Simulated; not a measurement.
**InH₂+ (singlet): the correlation ladder at distance In1–H2 = 3.052 Å, def2-TZVPP**

Aim: climb from Hartree-Fock through coupled cluster and multireference methods for InH₂+ (singlet) at one geometry and basis, and see what each rung misses.

Program: an electronic-structure code, Gaussian basis. Level of theory: def2-TZVPP, core rule «outside noble gas», up to 9 orbitals frozen. These are calculated values, not measurements.

Plan: UHF; CCSD(T) on RHF; CCSD(T) on UHF; BCCD(T) on RHF; CCSDT(Q) on RHF; CCSDT(Q) on UHF; CASSCF and NEVPT2, 2 electrons in 2 orbitals; CASSCF and MRCISD+Q, 4 electrons in 6 orbitals; CASSCF and NEVPT2, 4 electrons in 6 orbitals; Full CI.

31 further runs of the same task are left out: 12 for a known fault of the program, 1 for a mislabelled method, 14 that didn't finish, 4 set aside as unsound or not needed.

### Step 1. What is computed

The geometry derives from a PBE0/def2-TZVP stationary point (not a proven minimum). One bond is set to the value named and the two fragments are kept rigid. No spin-orbit coupling is included. Elements past krypton take def2 core potentials.

3 atoms, charge 1, spin multiplicity 1.

Atoms are counted from 1 here; the program's logs count them from 0.

Bond lengths: In1–H3 1.665 Å.

In the tables R marks a restricted determinant and U an unrestricted one; 'valence' is the active space of 4 electrons in 6 orbitals; 'pair' is the active space of 2 electrons in 2 orbitals; energies count from the table's Hartree-Fock row.

### Step 2. UHF

in.yaml

```yaml
crystal:
  periodic: [false, false, false]
  atoms:
    - {symbol: In, position_ang: [0.000000, 0.000000, 0.462200]}
    - {symbol: H, position_ang: [0.000000, 0.000000, -2.589800]}
    - {symbol: H, position_ang: [0.000000, 0.000000, 2.127600]}
basis:
  gaussian: {orbitals: def2-TZVPP}
total_charge: 1
magnetization: {spin_polarized: true, initial_magnetization: 0}
hamiltonian: {xc: hf}
output: {orbitals: {seedname: orbitals}}
```

The run is started by

```sh
dft run in.yaml --threads 1 --pin off --events-out ev --progress --plain --max-ram 2393MiB
```

Log:

```text
Functional definition: HF
  name "HF"
  cite "Fock, Z. Phys. 61, 126 (1930) doi:10.1007/BF01340294"
  parent pbe
  exchange = exact_x
  correlation = 0
662 factors; their error is unknown
mean field evaluation 1: about -5168.3613 eV, gradient 6.5e0 eV
mean field evaluation 2: about -5168.7380 eV, gradient 2.4e0 eV
mean field evaluation 4: about -5168.8015 eV, gradient 1.3e-1 eV
mean field evaluation 8: about -5168.9993 eV, gradient 4.7e-2 eV
mean field evaluation 16: about -5170.6252 eV, gradient 2.1e0 eV
mean field evaluation 32: about -5170.7513 eV, gradient 1.2e-5 eV
mean field -5170.75127042 eV, -190.0216043269 hartree, gradient 2.4e-5 eV, S^2 0.940370; 3 other end points of the search recorded, 0 dependent functions left out
reference -5170.75127042 eV, -190.0216043269 hartree; 11, 11 occupied and 67, 67 virtual orbitals, 662 factors
Total energy: -5170.75127042 eV, -190.0216043269 hartree
```

Wall time 1 s (1 thread of Arm Neoverse V2, shared host).

From the report: ⟨S²⟩ of the determinant 0.940 (pure singlet: 0.00). The determinant is far from a pure spin state, so its energy mixes those of several spin states (harmless only where they are near-degenerate, as at dissociation).

The unrestricted solution breaks the spin symmetry, so the restricted determinant is unstable here.

### Step 3. CCSD(T) on RHF

in.yaml: that of step 2 with these lines changed.

```diff
@@ -9,4 +9,4 @@
 total_charge: 1
-magnetization: {spin_polarized: true, initial_magnetization: 0}
-hamiltonian: {xc: hf}
-output: {orbitals: {seedname: orbitals}}
+magnetization: {spin_polarized: false}
+correlation: {method: ccsd_t, electrons: outside_noble_gas}
+output: {forces: true}
```

Launched as before.

Log:

```text
Functional definition: HF
  name "HF"
  cite "Fock, Z. Phys. 61, 126 (1930) doi:10.1007/BF01340294"
  parent pbe
  exchange = exact_x
  correlation = 0
630 factors; integrals over basis functions are off by at most 7.5e-4 eV
mean field evaluation 1: about -5168.5622 eV, gradient 9.3e0 eV
mean field evaluation 2: about -5168.5579 eV, gradient 9.2e0 eV
mean field evaluation 4: about -5168.9879 eV, gradient 1.3e0 eV
mean field evaluation 8: about -5168.9995 eV, gradient 4.2e-4 eV
mean field evaluation 16: about -5168.9995 eV, gradient 3.9e-6 eV
mean field -5168.99950450 eV, -189.9572281165 hartree, gradient 3.9e-6 eV, S^2 0.000000; 0 other end points of the search recorded, 0 dependent functions left out; unrestricted orbitals would lower it
unrestricted determinant -5170.75148961 eV, -190.0216123820 hartree, S^2 0.9404
9 core orbitals not correlated: weight in the atoms' cores, before any rotation towards them, 0.995 or more for the frozen orbitals, at most 0.002 for the correlated occupied ones
reference -5168.99950450 eV, -189.9572281165 hartree; 2, 2 occupied and 67, 67 virtual orbitals, 630 factors
second order -1.96828068 eV of doubles, -0.00000000 eV of singles
cycle   1  -2.30130402 eV  change   -5.2e-1 eV  update   1.2e-1
cycle   2  -2.99321072 eV  change   -6.9e-1 eV  update   7.9e-2
cycle   3  -3.02877505 eV  change   -3.6e-2 eV  update   2.2e-2
cycle   4  -3.04573105 eV  change   -1.7e-2 eV  update   1.0e-2
cycle   5  -3.06721164 eV  change   -2.1e-2 eV  update   4.7e-3
cycle   6  -3.06232516 eV  change    4.9e-3 eV  update   2.5e-3
cycle   7  -3.06264477 eV  change   -3.2e-4 eV  update   8.7e-4
cycle   8  -3.06483975 eV  change   -2.2e-3 eV  update   2.6e-4
cycle   9  -3.06438249 eV  change    4.6e-4 eV  update   7.6e-5
cycle  10  -3.06439334 eV  change   -1.1e-5 eV  update   1.8e-5
cycle  11  -3.06439684 eV  change   -3.5e-6 eV  update   5.6e-6
cycle  12  -3.06440052 eV  change   -3.7e-6 eV  update   2.2e-6
perturbative correction -0.10653093 eV, -0.0039149393 hartree
WARN: these amplitudes may be one of several solutions (largest doubles amplitude 0.47, level shift 1.52 eV)
the calculation of the forces begins
Total energy: -5172.17043594 eV, -190.0737576978 hartree
Atom 0 at     0.000000     0.000000     0.462200 Å, force     0.000000    -0.000000    -2.345237 eV/Å
Atom 1 at     0.000000     0.000000    -2.589800 Å, force    -0.000000     0.000000     0.990590 eV/Å
Atom 2 at     0.000000     0.000000     2.127600 Å, force     0.000000    -0.000000     1.354646 eV/Å
Dipole moment:    -0.000000    -0.000000    -0.060034 e Å
```

Wall time 4 s (1 thread of Arm Neoverse V2, shared host).

From the report: correlation -3.1709 eV; T1 0.046; largest double amplitude 0.47. The report flags that the cluster equations may have other roots.

### Step 4. CCSD(T) on UHF

in.yaml: that of step 3 with these lines changed.

```diff
@@ -9,3 +9,3 @@
 total_charge: 1
-magnetization: {spin_polarized: false}
+magnetization: {spin_polarized: true, initial_magnetization: 0}
 correlation: {method: ccsd_t, electrons: outside_noble_gas}
```

The command is unchanged.

Log:

```text
Functional definition: HF
  name "HF"
  cite "Fock, Z. Phys. 61, 126 (1930) doi:10.1007/BF01340294"
  parent pbe
  exchange = exact_x
  correlation = 0
630 factors; integrals over basis functions are off by at most 7.5e-4 eV
mean field evaluation 1: about -5168.5622 eV, gradient 6.5e0 eV
mean field evaluation 2: about -5168.5579 eV, gradient 6.5e0 eV
mean field evaluation 4: about -5168.9879 eV, gradient 9.0e-1 eV
mean field evaluation 8: about -5168.9995 eV, gradient 3.1e-4 eV
mean field evaluation 16: about -5170.7515 eV, gradient 1.5e-3 eV
mean field evaluation 32: about -5168.9429 eV, gradient 2.4e0 eV
mean field evaluation 64: about -5170.7514 eV, gradient 4.0e-2 eV
mean field evaluation 96: about -5158.0899 eV, gradient 2.3e-1 eV
mean field evaluation 128: about -5161.7614 eV, gradient 2.3e-1 eV
mean field evaluation 160: about -5161.7611 eV, gradient 2.8e-3 eV
mean field -5170.75148962 eV, -190.0216123825 hartree, gradient 6.7e-6 eV, S^2 0.940371; 5 other end points of the search recorded, 0 dependent functions left out
determinant -5170.75148962 eV, -190.0216123825 hartree, with singles and doubles -5172.01579511 eV, -190.0680747521 hartree
determinant -5168.99950450 eV, -189.9572281165 hartree, with singles and doubles -5172.13547909 eV, -190.0724730571 hartree
9 core orbitals not correlated: weight in the atoms' cores, before any rotation towards them, 0.993 or more for the frozen orbitals, at most 0.006 for the correlated occupied ones
reference -5170.75148962 eV, -190.0216123825 hartree; 2, 2 occupied and 67, 67 virtual orbitals, 630 factors
second order -0.86050778 eV of doubles, -0.00000000 eV of singles
cycle   1  -1.22160079 eV  change   -9.5e-2 eV  update   1.8e-2
cycle   2  -1.22854394 eV  change   -6.9e-3 eV  update   8.0e-3
cycle   3  -1.23421987 eV  change   -5.7e-3 eV  update   5.9e-3
cycle   4  -1.24045895 eV  change   -6.2e-3 eV  update   5.0e-3
cycle   5  -1.25116957 eV  change   -1.1e-2 eV  update   4.4e-3
cycle   6  -1.26593797 eV  change   -1.5e-2 eV  update   3.3e-3
cycle   7  -1.27345463 eV  change   -7.5e-3 eV  update   1.7e-3
cycle   8  -1.27598969 eV  change   -2.5e-3 eV  update   6.7e-4
cycle   9  -1.27659578 eV  change   -6.1e-4 eV  update   2.2e-4
cycle  10  -1.27665014 eV  change   -5.4e-5 eV  update   7.3e-5
cycle  11  -1.27665455 eV  change   -4.4e-6 eV  update   2.4e-5
cycle  12  -1.27665196 eV  change    2.6e-6 eV  update   8.8e-6
cycle  13  -1.27664890 eV  change    3.1e-6 eV  update   4.1e-6
cycle  14  -1.27664895 eV  change   -4.5e-8 eV  update   2.3e-6
cycle  15  -1.27664951 eV  change   -5.7e-7 eV  update   1.3e-6
perturbative correction -0.04474003 eV, -0.0016441659 hartree
WARN: the results are in doubt because among natural orbitals full CI differs from the method by -0.114 eV
the calculation of the forces begins
Total energy: -5172.07287917 eV, -190.0701725526 hartree
Atom 0 at     0.000000     0.000000     0.462200 Å, force    -0.000000     0.000000    -2.226064 eV/Å
Atom 1 at     0.000000     0.000000    -2.589800 Å, force    -0.000000    -0.000000     0.980196 eV/Å
Atom 2 at     0.000000     0.000000     2.127600 Å, force     0.000000    -0.000000     1.245868 eV/Å
Dipole moment:    -0.000000    -0.000000    -0.068833 e Å
In doubt: among natural orbitals full CI differs from the method by -0.114 eV
```

Wall time 12 s (1 thread of Arm Neoverse V2, shared host); peak memory 0.42 GiB.

From the report: ⟨S²⟩ of the determinant 0.940 (pure singlet: 0.00); correlation -1.3214 eV; T1 0.061; largest double amplitude 0.25. The determinant is far from a pure spin state, so its energy mixes those of several spin states (harmless only where they are near-degenerate, as at dissociation). The program marks this result as in doubt; its last lines say why.

### Step 5. BCCD(T) on RHF

in.yaml: that of step 4 with these lines changed.

```diff
@@ -9,4 +9,3 @@
 total_charge: 1
-magnetization: {spin_polarized: true, initial_magnetization: 0}
-correlation: {method: ccsd_t, electrons: outside_noble_gas}
-output: {forces: true}
+magnetization: {spin_polarized: false}
+correlation: {method: bccd_t, electrons: outside_noble_gas}
```

The command is unchanged.

Log:

```text
Functional definition: HF
  name "HF"
  cite "Fock, Z. Phys. 61, 126 (1930) doi:10.1007/BF01340294"
  parent pbe
  exchange = exact_x
  correlation = 0
630 factors; integrals over basis functions are off by at most 7.5e-4 eV
mean field evaluation 1: about -5168.5622 eV, gradient 9.3e0 eV
mean field evaluation 2: about -5168.5579 eV, gradient 9.2e0 eV
mean field evaluation 4: about -5168.9879 eV, gradient 1.3e0 eV
mean field evaluation 8: about -5168.9995 eV, gradient 4.2e-4 eV
mean field evaluation 16: about -5168.9995 eV, gradient 3.9e-6 eV
mean field -5168.99950450 eV, -189.9572281165 hartree, gradient 3.9e-6 eV, S^2 0.000000; 0 other end points of the search recorded, 0 dependent functions left out; unrestricted orbitals would lower it
unrestricted determinant -5170.75148961 eV, -190.0216123820 hartree, S^2 0.9404
9 core orbitals not correlated: weight in the atoms' cores, before any rotation towards them, 0.995 or more for the frozen orbitals, at most 0.002 for the correlated occupied ones
reference -5168.99950450 eV, -189.9572281165 hartree; 2, 2 occupied and 67, 67 virtual orbitals, 630 factors
second order -1.96828068 eV of doubles, -0.00000000 eV of singles
cycle   1  -2.32341651 eV  change   -5.4e-1 eV  update   1.2e-1
cycle   2  -2.96370634 eV  change   -6.4e-1 eV  update   7.8e-2
cycle   3  -3.04998139 eV  change   -8.6e-2 eV  update   2.9e-2
cycle   4  -3.03834150 eV  change    1.2e-2 eV  update   1.4e-2
cycle   5  -3.07016569 eV  change   -3.2e-2 eV  update   6.7e-3
cycle   6  -3.07156433 eV  change   -1.4e-3 eV  update   3.7e-3
cycle   7  -3.06579908 eV  change    5.8e-3 eV  update   1.3e-3
cycle   8  -3.06883488 eV  change   -3.0e-3 eV  update   5.0e-4
cycle   9  -3.06906371 eV  change   -2.3e-4 eV  update   1.1e-4
cycle  10  -3.06880326 eV  change    2.6e-4 eV  update   3.9e-5
cycle  11  -3.06886360 eV  change   -6.0e-5 eV  update   1.4e-5
cycle  12  -3.06887100 eV  change   -7.4e-6 eV  update   4.5e-6
cycle  13  -3.06887463 eV  change   -3.6e-6 eV  update   1.1e-6
perturbative correction -0.10720099 eV, -0.0039395638 hartree
WARN: these amplitudes may be one of several solutions (largest doubles amplitude 0.47, level shift 1.52 eV)
Total energy: -5172.17558011 eV, -190.0739467426 hartree
```

It took 1.8 s on 1 thread of Arm Neoverse V2, shared host.

From the report: correlation -3.1761 eV; largest double amplitude 0.47. The report flags that the cluster equations may have other roots.

### Step 6. CCSDT(Q) on RHF

in.yaml: that of step 5 with these lines changed.

```diff
@@ -10,2 +10,2 @@
 magnetization: {spin_polarized: false}
-correlation: {method: bccd_t, electrons: outside_noble_gas}
+correlation: {method: ccsdt_q, electrons: outside_noble_gas}
```

The command is unchanged.

Log:

```text
Functional definition: HF
  name "HF"
  cite "Fock, Z. Phys. 61, 126 (1930) doi:10.1007/BF01340294"
  parent pbe
  exchange = exact_x
  correlation = 0
1137 factors; integrals over basis functions are off by at most 2.2e-7 eV
mean field evaluation 1: about -5168.5615 eV, gradient 9.2e0 eV
mean field evaluation 2: about -5168.5578 eV, gradient 9.2e0 eV
mean field evaluation 4: about -5168.9878 eV, gradient 1.3e0 eV
mean field evaluation 8: about -5168.9995 eV, gradient 6.1e-4 eV
mean field evaluation 16: about -5168.9995 eV, gradient 2.7e-6 eV
mean field -5168.99950363 eV, -189.9572280847 hartree, gradient 2.7e-6 eV, S^2 0.000000; 0 other end points of the search recorded, 0 dependent functions left out; unrestricted orbitals would lower it
unrestricted determinant -5170.75149099 eV, -190.0216124328 hartree, S^2 0.9404
9 core orbitals not correlated: weight in the atoms' cores, before any rotation towards them, 0.995 or more for the frozen orbitals, at most 0.002 for the correlated occupied ones
reference -5168.99950363 eV, -189.9572280847 hartree; 2, 2 occupied and 67, 67 virtual orbitals, 1137 factors
second order -1.96830074 eV of doubles, -0.00000000 eV of singles
cycle   1  -2.30130223 eV  change   -5.2e-1 eV  update   1.2e-1
cycle   2  -3.09607911 eV  change   -7.9e-1 eV  update   8.3e-2
cycle   3  -3.12806501 eV  change   -3.2e-2 eV  update   2.5e-2
cycle   4  -3.15795354 eV  change   -3.0e-2 eV  update   1.4e-2
cycle   5  -3.19349659 eV  change   -3.6e-2 eV  update   6.6e-3
cycle   6  -3.18454708 eV  change    8.9e-3 eV  update   3.6e-3
cycle   7  -3.18395570 eV  change    5.9e-4 eV  update   1.2e-3
cycle   8  -3.18760533 eV  change   -3.6e-3 eV  update   4.0e-4
cycle   9  -3.18725646 eV  change    3.5e-4 eV  update   1.2e-4
cycle  10  -3.18703147 eV  change    2.2e-4 eV  update   3.5e-5
cycle  11  -3.18708487 eV  change   -5.3e-5 eV  update   1.3e-5
cycle  12  -3.18709205 eV  change   -7.2e-6 eV  update   4.6e-6
cycle  13  -3.18709343 eV  change   -1.4e-6 eV  update   1.3e-6
cycle  14  -3.18709179 eV  change    1.6e-6 eV  update   4.9e-7
cycle  15  -3.18709198 eV  change   -1.8e-7 eV  update   2.0e-7
perturbative correction 0.00052313 eV, 0.0000192248 hartree
WARN: these amplitudes may be one of several solutions (largest doubles amplitude 0.50, level shift 1.52 eV)
Total energy: -5172.18607247 eV, -190.0743323297 hartree
```

Wall time 7.5 s (1 thread of Arm Neoverse V2, shared host); peak memory 0.27 GiB.

From the report: correlation -3.1866 eV; T1 0.051; largest double amplitude 0.50. The report flags that the cluster equations may have other roots.

### Step 7. CCSDT(Q) on UHF

in.yaml: that of step 6 with these lines changed.

```diff
@@ -9,3 +9,3 @@
 total_charge: 1
-magnetization: {spin_polarized: false}
+magnetization: {spin_polarized: true, initial_magnetization: 0}
 correlation: {method: ccsdt_q, electrons: outside_noble_gas}
```

Launched as before.

Log:

```text
Functional definition: HF
  name "HF"
  cite "Fock, Z. Phys. 61, 126 (1930) doi:10.1007/BF01340294"
  parent pbe
  exchange = exact_x
  correlation = 0
1137 factors; integrals over basis functions are off by at most 2.2e-7 eV
mean field evaluation 1: about -5168.5615 eV, gradient 6.5e0 eV
mean field evaluation 2: about -5168.5578 eV, gradient 6.5e0 eV
mean field evaluation 4: about -5168.9878 eV, gradient 8.9e-1 eV
mean field evaluation 8: about -5168.9995 eV, gradient 4.4e-4 eV
mean field evaluation 16: about -5170.7515 eV, gradient 1.5e-3 eV
mean field evaluation 32: about -5168.5615 eV, gradient 6.5e0 eV
mean field evaluation 64: about -5170.7428 eV, gradient 5.2e-1 eV
mean field evaluation 96: about -5158.0872 eV, gradient 1.5e0 eV
mean field evaluation 128: about -5161.5871 eV, gradient 2.3e0 eV
mean field evaluation 160: about -5161.7528 eV, gradient 2.4e-1 eV
mean field evaluation 192: about -5165.4415 eV, gradient 1.2e1 eV
mean field -5170.75149099 eV, -190.0216124328 hartree, gradient 4.4e-6 eV, S^2 0.940371; 5 other end points of the search recorded, 0 dependent functions left out
determinant -5170.75149099 eV, -190.0216124328 hartree, with singles and doubles -5172.01579985 eV, -190.0680749264 hartree
determinant -5168.99950363 eV, -189.9572280847 hartree, with singles and doubles -5172.13549629 eV, -190.0724736892 hartree
9 core orbitals not correlated: weight in the atoms' cores, before any rotation towards them, 0.993 or more for the frozen orbitals, at most 0.006 for the correlated occupied ones
reference -5170.75149099 eV, -190.0216124328 hartree; 2, 2 occupied and 67, 67 virtual orbitals, 1137 factors
second order -0.86051220 eV of doubles, -0.00000000 eV of singles
cycle   1  -1.04709971 eV  change   -1.9e-1 eV  update   4.8e-2
cycle   2  -1.19424025 eV  change   -1.5e-1 eV  update   2.7e-2
cycle   3  -1.20753090 eV  change   -1.3e-2 eV  update   1.3e-2
cycle   4  -1.21623908 eV  change   -8.7e-3 eV  update   1.1e-2
cycle   5  -1.23091444 eV  change   -1.5e-2 eV  update   1.1e-2
cycle   6  -1.25890703 eV  change   -2.8e-2 eV  update   1.0e-2
cycle   7  -1.33264174 eV  change   -7.4e-2 eV  update   9.1e-3
cycle   8  -1.36968433 eV  change   -3.7e-2 eV  update   6.3e-3
cycle   9  -1.39103922 eV  change   -2.1e-2 eV  update   4.1e-3
cycle  10  -1.40429651 eV  change   -1.3e-2 eV  update   2.2e-3
cycle  11  -1.40322149 eV  change    1.1e-3 eV  update   1.3e-3
cycle  12  -1.40722636 eV  change   -4.0e-3 eV  update   7.1e-4
cycle  13  -1.40572366 eV  change    1.5e-3 eV  update   3.0e-4
cycle  14  -1.40661109 eV  change   -8.9e-4 eV  update   2.1e-4
cycle  15  -1.40650980 eV  change    1.0e-4 eV  update   6.0e-5
cycle  16  -1.40661881 eV  change   -1.1e-4 eV  update   3.5e-5
cycle  17  -1.40661882 eV  change   -1.2e-8 eV  update   1.6e-5
cycle  18  -1.40662031 eV  change   -1.5e-6 eV  update   6.7e-6
cycle  19  -1.40662339 eV  change   -3.1e-6 eV  update   3.2e-6
cycle  20  -1.40662184 eV  change    1.5e-6 eV  update   1.3e-6
cycle  21  -1.40662039 eV  change    1.5e-6 eV  update   6.3e-7
cycle  22  -1.40662035 eV  change    4.3e-8 eV  update   3.5e-7
cycle  23  -1.40662014 eV  change    2.0e-7 eV  update   2.1e-7
cycle  24  -1.40662002 eV  change    1.2e-7 eV  update   1.3e-7
cycle  25  -1.40662006 eV  change   -3.8e-8 eV  update   9.1e-8
perturbative correction -0.00729584 eV, -0.0002681171 hartree
WARN: these amplitudes may be one of several solutions (largest doubles amplitude 0.51, level shift 0.00 eV)
Total energy: -5172.16540689 eV, -190.0735728836 hartree
```

Wall time 54 s (1 thread of Arm Neoverse V2, shared host); peak memory 0.6 GiB.

From the report: ⟨S²⟩ of the determinant 0.940 (pure singlet: 0.00); correlation -1.4139 eV; T1 0.112; largest double amplitude 0.51. The determinant is far from a pure spin state, so its energy mixes those of several spin states (harmless only where they are near-degenerate, as at dissociation). The report flags that the cluster equations may have other roots.

### Step 8. CASSCF and NEVPT2, 2 electrons in 2 orbitals

in.yaml: that of step 7 with these lines changed.

```diff
@@ -9,3 +9,2 @@
 total_charge: 1
-magnetization: {spin_polarized: true, initial_magnetization: 0}
-correlation: {method: ccsdt_q, electrons: outside_noble_gas}
+correlation: {method: sc_nevpt2, electrons: outside_noble_gas, active_space: {window: {electrons: 2, orbitals: 2}}}
```

The command is unchanged.

Log:

```text
Functional definition: HF
  name "HF"
  cite "Fock, Z. Phys. 61, 126 (1930) doi:10.1007/BF01340294"
  parent pbe
  exchange = exact_x
  correlation = 0
630 factors; integrals over basis functions are off by at most 7.5e-4 eV
mean field evaluation 1: about -5168.5622 eV, gradient 9.3e0 eV
mean field evaluation 2: about -5168.5579 eV, gradient 9.2e0 eV
mean field evaluation 4: about -5168.9879 eV, gradient 1.3e0 eV
mean field evaluation 8: about -5168.9995 eV, gradient 4.2e-4 eV
mean field -5168.99950450 eV, -189.9572281165 hartree, gradient 3.9e-6 eV, S^2 0.000000; 0 other end points of the search recorded, 0 dependent functions left out; unrestricted orbitals would lower it
reference -5168.99950450 eV, -189.9572281165 hartree; 11, 11 occupied and 67, 67 virtual orbitals, 630 factors
state -5170.88850315 eV, -190.0266475366 hartree
state -5170.88850315 eV, -190.0266475366 hartree; corrected -5171.84712213 eV, -190.0618761342 hartree
Total energy: -5171.84712213 eV, -190.0618761342 hartree
```

Wall time 1.4 s (1 thread of Arm Neoverse V2, shared host).

From the report: 4 determinants; active occupations 1.56, 0.44.

(Continued in part 2 of 2.)
